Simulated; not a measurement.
# YHg: trial inputs, part 2 of 2

The task: vary one input for YHg at random, run each variation, and where one fails, undo its changes one group at a time.

DFT PBE, scalar-relativistic, plane waves, PAW for the reference; the trials change it, as their inputs show. Earlier steps stand in the parts before.

These settings were drawn at random to show what each does; none of the numbers is a converged property of the crystal.

The input of step 2, to which the differences refer:

```yaml
crystal:
  lattice:
    - [3.682, 0.0, 0.0]
    - [0.0, 3.682, 0.0]
    - [0.0, 0.0, 3.682]
  atoms:
    - { symbol: "Y", position: [0.5, 0.5, 0.5] }
    - { symbol: Hg, position: [0.0, 0.0, 0.0] }
basis:
  ecutwfc: 420
kpoints:
  mp_grid: { grid: [4, 4, 4] }
hamiltonian:
  xc: pbe
scf:
  occupations: { method: gaussian, width: 0.1 }
output:
  forces: true
  stress: true
  eigenvalues: true
```

### Step 6. Trial 3

The input, input.yaml:

```yaml
crystal:
  lattice:
    - [3.682, 0.0, 0.0]
    - [0.0, 3.682, 0.0]
    - [0.0, 0.0, 3.682]
  atoms:
    - { symbol: "Y", position: [0.5, 0.5, 0.5], spin: 16.0 }
    - { symbol: Hg, position: [0.0, 0.0, 0.0] }
basis:
  ecutwfc: 420
kpoints:
  mp_grid: { grid: [4, 4, 4] }
  band_path: { path: [[0, 0, 0], [0.5, 0, 0], [0.5, 0.5, 0.5]], npoints: 8 }
hamiltonian:
  xc: pbe
scf:
  occupations: { method: methfessel_paxton, width: 0.76 }
  lower_state_search: "off"
  max_iter: 52
output:
  forces: true
  stress: true
  eigenvalues: true
  populations: true
magnetization:
  spin_polarized: true
```

On the command line:

```
$ dft run input.yaml --threads 1 --pin off --max-ram 1331MiB --backend cpu --events-out ev --progress --plain --runs-dir out
```

What it wrote (excerpt; [...] marks lines left out):

```text
Warning: RAYON_NUM_THREADS=1 ignored (pool sized by the plan → 1); use --threads N
band count auto-derived: 31 (N_el = 31.0; filled up to band 16; 29 by the electrons, moments and atoms)
[...]
Pseudopotentials: kind: paw
Pseudopotential: Y, paw, valence charge 11, recommended cutoff 420 eV (normal), Y.paw
Pseudopotential: Hg, paw, valence charge 20, recommended cutoff 420 eV (normal), Hg.paw
Functional definition: PBE
[...]
Crystal: 2 atoms, lattice volume = 49.917 Å³
Basis set: ecut = 420 eV, 949 PW (Γ), exchange–correlation on 50×50×50 points (8 copies of the dense FFT grid, shifted against one another)
Bands: 31, of which v1, the nominal top of the filled ones, is band 16 counted from 1 (15 counted from 0)
Symmetry: 48 space group operations
Space group: Pm-3m (ITA 221), of the structure as read, at distance tolerance 3.7e-5 Å
Magnetic group: BNS 221.92 (UNI 1594), of the structure as read, at distance tolerance 3.7e-5 Å
k-points: 10 of 64
[...]
Starting moments: Σ|m| = 16 μB on 1 of 2 sites
[...]
WARN: the starting moments were not kept: the SCF closed with an absolute magnetisation of 1.4e-5 μB, where they sum to 16 μB in size (1 site). That is at most 0.1 of that sum. Measured as dr2_m measures the in/out step, that magnetisation stands 1.0e-11 eV from none, at or under the [...]
SCF converged after 16 iterations
Magnetization: 0.0000 μB (15.5000 up, 15.5000 down)
Absolute magnetization: 0.0000 μB (∫|ρ↑−ρ↓|, with the PAW one-centre terms)
Spin contamination: 0.0000 ħ² per cell (⟨S²⟩ above its minimum at these occupations)
Per-site moments (μB) at R_I (Å): [(4.71564216870183e-6, 1.3153410339029001), (1.3816442050361617e-6, 1.3153410339029001)]
Free energy (F): -17663.095282 eV
[...]
E sigma→0 (E₀):  -17663.082857 eV
Entropy (-TS):   -0.049698 eV (-24.849 meV/atom)
Fermi energy:    13.871215 eV
[...]
--- Forces (eV/Å), atoms counted from 1 ---
  atom   1  Y     -0.00000000    -0.00000000     0.00000000
  atom   2  Hg    -0.00000000     0.00000000     0.00000000
[...]
--- Stress (GPa, compression-positive) ---
        2.263728       0.000000       0.000000
        0.000000       2.263728       0.000000
        0.000000       0.000000       2.263728
  P = ⅓ Tr σ = 2.2637 GPa (22.637 kbar)
--- Band table (eV; the first three rows and the last of 20) ---
[...]
--- Löwdin populations: 2 sites ---
  site symbol       q [e]    m [muB]
     0      Y     11.3795     0.0000
     1     Hg     19.0952     0.0000
  spilling = 0.016944 (of n_electrons = 31.000000)
```

It took 8.1 s on 1 thread of an x86-64 CPU, shared host; peak memory 0.33 GiB.

The run converges in 16 SCF iterations on 10 irreducible k-points: energy 5.95 meV per atom below the reference, pressure 2.26 GPa, no gap on the mesh, cell moment 0.00 μB. It warns that the starting moments were lost; that the state wasn't tested for a lower one.

### Step 7. Trial 4

input.yaml: that of step 2 with these lines changed.

```diff
@@ -8,4 +8,6 @@
     - { symbol: Hg, position: [0.0, 0.0, 0.0] }
+total_charge: -0.1
 basis:
-  ecutwfc: 420
+  ecutwfc: "9 Ha"
+  xc_grid: 1
 kpoints:
```

On the command line:

```
$ dft run input.yaml --threads 1 --pin off --max-ram 1331MiB --backend cpu --events-out ev --progress --plain --runs-dir out
```

What it wrote (excerpt; [...] marks lines left out):

```text
Warning: basis.ecutwfc = 244.902476213892 eV is below the records' recommended 420 eV, and the density's cutoff is lower with it unless basis.ecutrho_ratio is high enough to keep the records' density cutoff: compare with a run at a higher cutoff
Warning: RAYON_NUM_THREADS=1 ignored (pool sized by the plan → 1); use --threads N
[...]
Pseudopotentials: kind: paw
Pseudopotential: Y, paw, valence charge 11, recommended cutoff 420 eV (normal), Y.paw
Pseudopotential: Hg, paw, valence charge 20, recommended cutoff 420 eV (normal), Hg.paw
Functional definition: PBE
[...]
Crystal: 2 atoms, lattice volume = 49.917 Å³
Basis set: ecut = 244.902476213892 eV, 461 PW (Γ)
Bands: 20, of which v1, the nominal top of the filled ones, is band 16 counted from 1 (15 counted from 0)
Symmetry: 48 space group operations
Space group: Pm-3m (ITA 221), of the structure as read, at distance tolerance 3.7e-5 Å
k-points: 10 of 64
[...]
SCF iter   1: F=—  HF=-17659.982235 eV  |F-HF|=—  |Δ(HF+E_count)|=         —  Δρ=3.83e-2  dr2=5.46e-1  ethr=1.77e-3  ⟨swp⟩=4.7  Hψ=769  notcnv=0
[...]
SCF iter   6: F=-17659.794190 eV  HF=-17659.794190 eV  |F-HF|=2.10e-8  |Δ(HF+E_count)|=   2.76e-7  Δρ=1.12e-5  dr2=9.54e-8  ethr=3.22e-10  ⟨swp⟩=2.7  Hψ=675  notcnv=0
[...]
SCF converged after 6 iterations
Free energy (F): -17659.794190 eV
[...]
E sigma→0 (E₀):  -17659.786946 eV
Entropy (-TS):   -0.014489 eV (-7.244 meV/atom)
Fermi energy:    13.878599 eV
[...]
--- Forces (eV/Å), atoms counted from 1 ---
  atom   1  Y      0.00000000    -0.00000000    -0.00000000
  atom   2  Hg    -0.00000000    -0.00000000    -0.00000000
[...]
--- Stress (GPa, compression-positive) ---
        1.533697      -0.000000       0.000000
        0.000000       1.533697       0.000000
        0.000000      -0.000000       1.533697
  P = ⅓ Tr σ = 1.5337 GPa (15.337 kbar)
--- Band table (eV; the first three rows and the last of 10) ---
  k-point 0: bands = ["-102.4057", "-50.5760", "-50.5760", "-50.5760", "-29.1990", "-9.0753", "-9.0753", "-9.0753", "5.9051", "5.9205", "5.9205", "6.4811", "6.4811", "6.4811", "14.1780", "14.1780", "17.7743", "17.7743", "17.7743", "18.3928"]
[...]
```

Run time: 1.8 s. Hardware: 1 thread of an x86-64 CPU, shared host; peak memory 0.29 GiB.

The run converges in 6 SCF iterations on 10 irreducible k-points: pressure 1.53 GPa (with the neutralising background of the charged cell), no gap on the mesh. It warns that the cutoff lies under the recommended one.

### Step 8. Trial 5

The input, input.yaml:

```yaml
crystal:
  lattice:
    - [3.682, 0.0, 0.0]
    - [0.0, 3.682, 0.0]
    - [0.0, 0.0, 3.682]
  atoms:
    - { symbol: "Y", position: [0.5, 0.5, 0.5] }
    - { symbol: Hg, position: [0.0, 0.0, 0.0] }
  symmetry: { tolerance: 0.01 }
total_charge: 0.1
basis:
  ecutwfc: 420
kpoints:
  mp_grid: { kspacing: 1.2 }
hamiltonian:
  xc: pbe
  dispersion: none
scf:
  occupations: { method: fermi_dirac }
  eigensolver: { kind: davidson }
  max_iter: 64
output:
  forces: true
  stress: true
  eigenvalues: true
```

On the command line:

```
$ dft run input.yaml --threads 1 --pin off --max-ram 1331MiB --backend cpu --events-out ev --progress --plain --runs-dir out
```

What it wrote (excerpt; [...] marks lines left out):

```text
[...]
SCF converged after 7 iterations
Free energy (F): -17664.861707 eV
[...]
E sigma→0 (E₀):  -17664.801963 eV
Entropy (-TS):   -0.119487 eV (-59.744 meV/atom)
Fermi energy:    13.587041 eV
[...]
--- Forces (eV/Å), atoms counted from 1 ---
  atom   1  Y     -0.00000000    -0.00000000    -0.00000000
  atom   2  Hg    -0.00000000    -0.00000000     0.00000000
[...]
--- Stress (GPa, compression-positive) ---
        3.860994       0.000000       0.000000
        0.000000       3.860994       0.000000
        0.000000       0.000000       3.860994
  P = ⅓ Tr σ = 3.8610 GPa (38.610 kbar)
--- Band table (eV) ---
  k-point 0: bands = ["-101.3332", "-49.7238", "-49.7238", "-49.7238", "-29.8119", "-9.6550", "-9.6550", "-9.6550", "6.0634", "6.3802", "6.3802", "6.9634", "6.9634", "6.9634", "13.9844", "13.9844", "17.4035", "17.4035", "17.4035", "18.4463"]
[...]
```

It took 2.4 s on 1 thread of an x86-64 CPU, shared host; peak memory 0.3 GiB.

The run converges in 7 SCF iterations on 4 irreducible k-points: pressure 3.86 GPa (with the neutralising background of the charged cell), no gap on the mesh.

### Step 9. Trial 6

The input, input.yaml:

```yaml
crystal:
  lattice:
    - [3.6545072847, 0.0210126734, 0.030060444]
    - [0.0210126734, 3.6623638978, 0.0173412811]
    - [0.030060444, 0.0173412811, 3.6699876418]
  atoms:
    - { symbol: "Y", position: [0.5, 0.5, 0.5] }
    - { symbol: Hg, position: [0.0, 0.0, 0.0] }
basis:
  ecutwfc: 340
kpoints:
  mp_grid: { grid: [4, 4, 4] }
hamiltonian:
  xc: pbe
  hubbard: { sites: [{ species: Hg, l: d, u_eff: 4.0 }] }
scf:
  occupations: { method: tetrahedron_uncorrected }
output:
  forces: true
  stress: true
  eigenvalues: true
```

On the command line:

```
$ dft run input.yaml --threads 1 --pin off --max-ram 1331MiB --backend cpu --events-out ev --progress --plain --runs-dir out
```

What it wrote (excerpt; [...] marks lines left out):

```text
Warning: basis.ecutwfc = 340 eV is below the records' recommended 420 eV, and the density's cutoff is lower with it unless basis.ecutrho_ratio is high enough to keep the records' density cutoff: compare with a run at a higher cutoff
Warning: RAYON_NUM_THREADS=1 ignored (pool sized by the plan → 1); use --threads N
Y: projections on atomic orbitals take those of the free atom [Ar 3d10] 4s2 4p6 4d1 5s2, of charge +0.00 (hamiltonian.pseudopotentials.projection_atoms); the dataset's partial waves leave at most 3.7e-6 of an orbital's norm unspanned inside its sphere
Hg: projections on atomic orbitals take those of the free atom [Kr 4d10 4f14] 5s2 5p6 5d10 6s2, of charge +0.00 (hamiltonian.pseudopotentials.projection_atoms); the dataset's partial waves leave at most 1.0e-4 of an orbital's norm unspanned inside its sphere
band count auto-derived: 21 (N_el = 31.0; filled up to band 16; 20 by the electrons, moments and atoms)
[...]
Pseudopotentials: kind: paw
[...]
Symmetry: 2 space group operations
Space group: P-1 (ITA 2), of the structure as read, at distance tolerance 3.7e-5 Å
k-points: 36 of 64
[...]
SCF iter   1: F=—  HF=-17664.445318 eV  |F-HF|=—  |Δ(HF+E_count)|=         —  Δρ=8.38e-2  dr2=6.41e0  ethr=3.10e-3  ⟨swp⟩=5.0  Hψ=3017  notcnv=0
[...]
SCF iter   7: F=-17662.631515 eV  HF=-17662.631515 eV  |F-HF|=9.18e-9  |Δ(HF+E_count)|=   1.10e-7  Δρ=8.34e-6  dr2=2.93e-8  ethr=3.23e-10  ⟨swp⟩=4.8  Hψ=3248  notcnv=0
[...]
SCF converged after 7 iterations
Free energy (F): -17662.631515 eV
[...]
E sigma→0 (E₀):  -17662.631515 eV
Entropy (-TS):   -0.019167 eV (-9.584 meV/atom)
Fermi energy:    14.113085 eV
[...]
--- Forces (eV/Å), atoms counted from 1 ---
  atom   1  Y      0.00000000     0.00000000     0.00000000
  atom   2  Hg     0.00000000     0.00000000     0.00000000
[...]
--- Stress (GPa, compression-positive) ---
        5.313833      -0.440618      -0.643525
       -0.440618       5.315352      -0.343630
       -0.643525      -0.343630       5.342149
  P = ⅓ Tr σ = 5.3238 GPa (53.238 kbar)
--- Band table (eV; the first three rows and the last of 36) ---
[... band rows left out ...]
[...]
Occupation matrices written to <dir>
```

Run time: 7.7 s. Hardware: 1 thread of an x86-64 CPU, shared host; peak memory 0.34 GiB.

The run converges in 7 SCF iterations on 36 irreducible k-points: pressure 5.32 GPa, no gap on the mesh. It warns that the cutoff lies under the recommended one; that the count of filled bands differs between k-points. Under a U the state reached may not be the lowest.

### Step 10. The trials side by side

The summary covers parts 1 to 2.

```
trial                                                                                             keys drawn  first outcome          set back  last run, energy against the reference (per atom)  its CPU time
    1  the band count, the wavefunction cutoff, the k-points, the mixing, the density cutoff, the functional      converged              none                                                n/a         9.8 s
    2                                                        the Hubbard term, the mixing, the outputs asked        refused  the Hubbard term                                           0.00 meV         1.6 s
    3                                                           the occupations, the spin settings, the task      converged              none                                          -5.95 meV           8 s
    4                                        the charge, the wavefunction cutoff, the grid and accuracy keys      converged              none                                                n/a         1.7 s
    5    the charge, the dispersion correction, the k-points, the occupations, the solver, the symmetry keys      converged              none                                                n/a         2.3 s
    6                              the Hubbard term, the structure, the wavefunction cutoff, the occupations      converged              none                                                n/a         7.4 s
```

Of the 6 drawn inputs in this table 5 converged at once. Energies (at zero smearing) are compared only where functional, U, dispersion, potentials, charge, fields and number of atoms are the reference's. Settings here are deliberately varied, not converged.
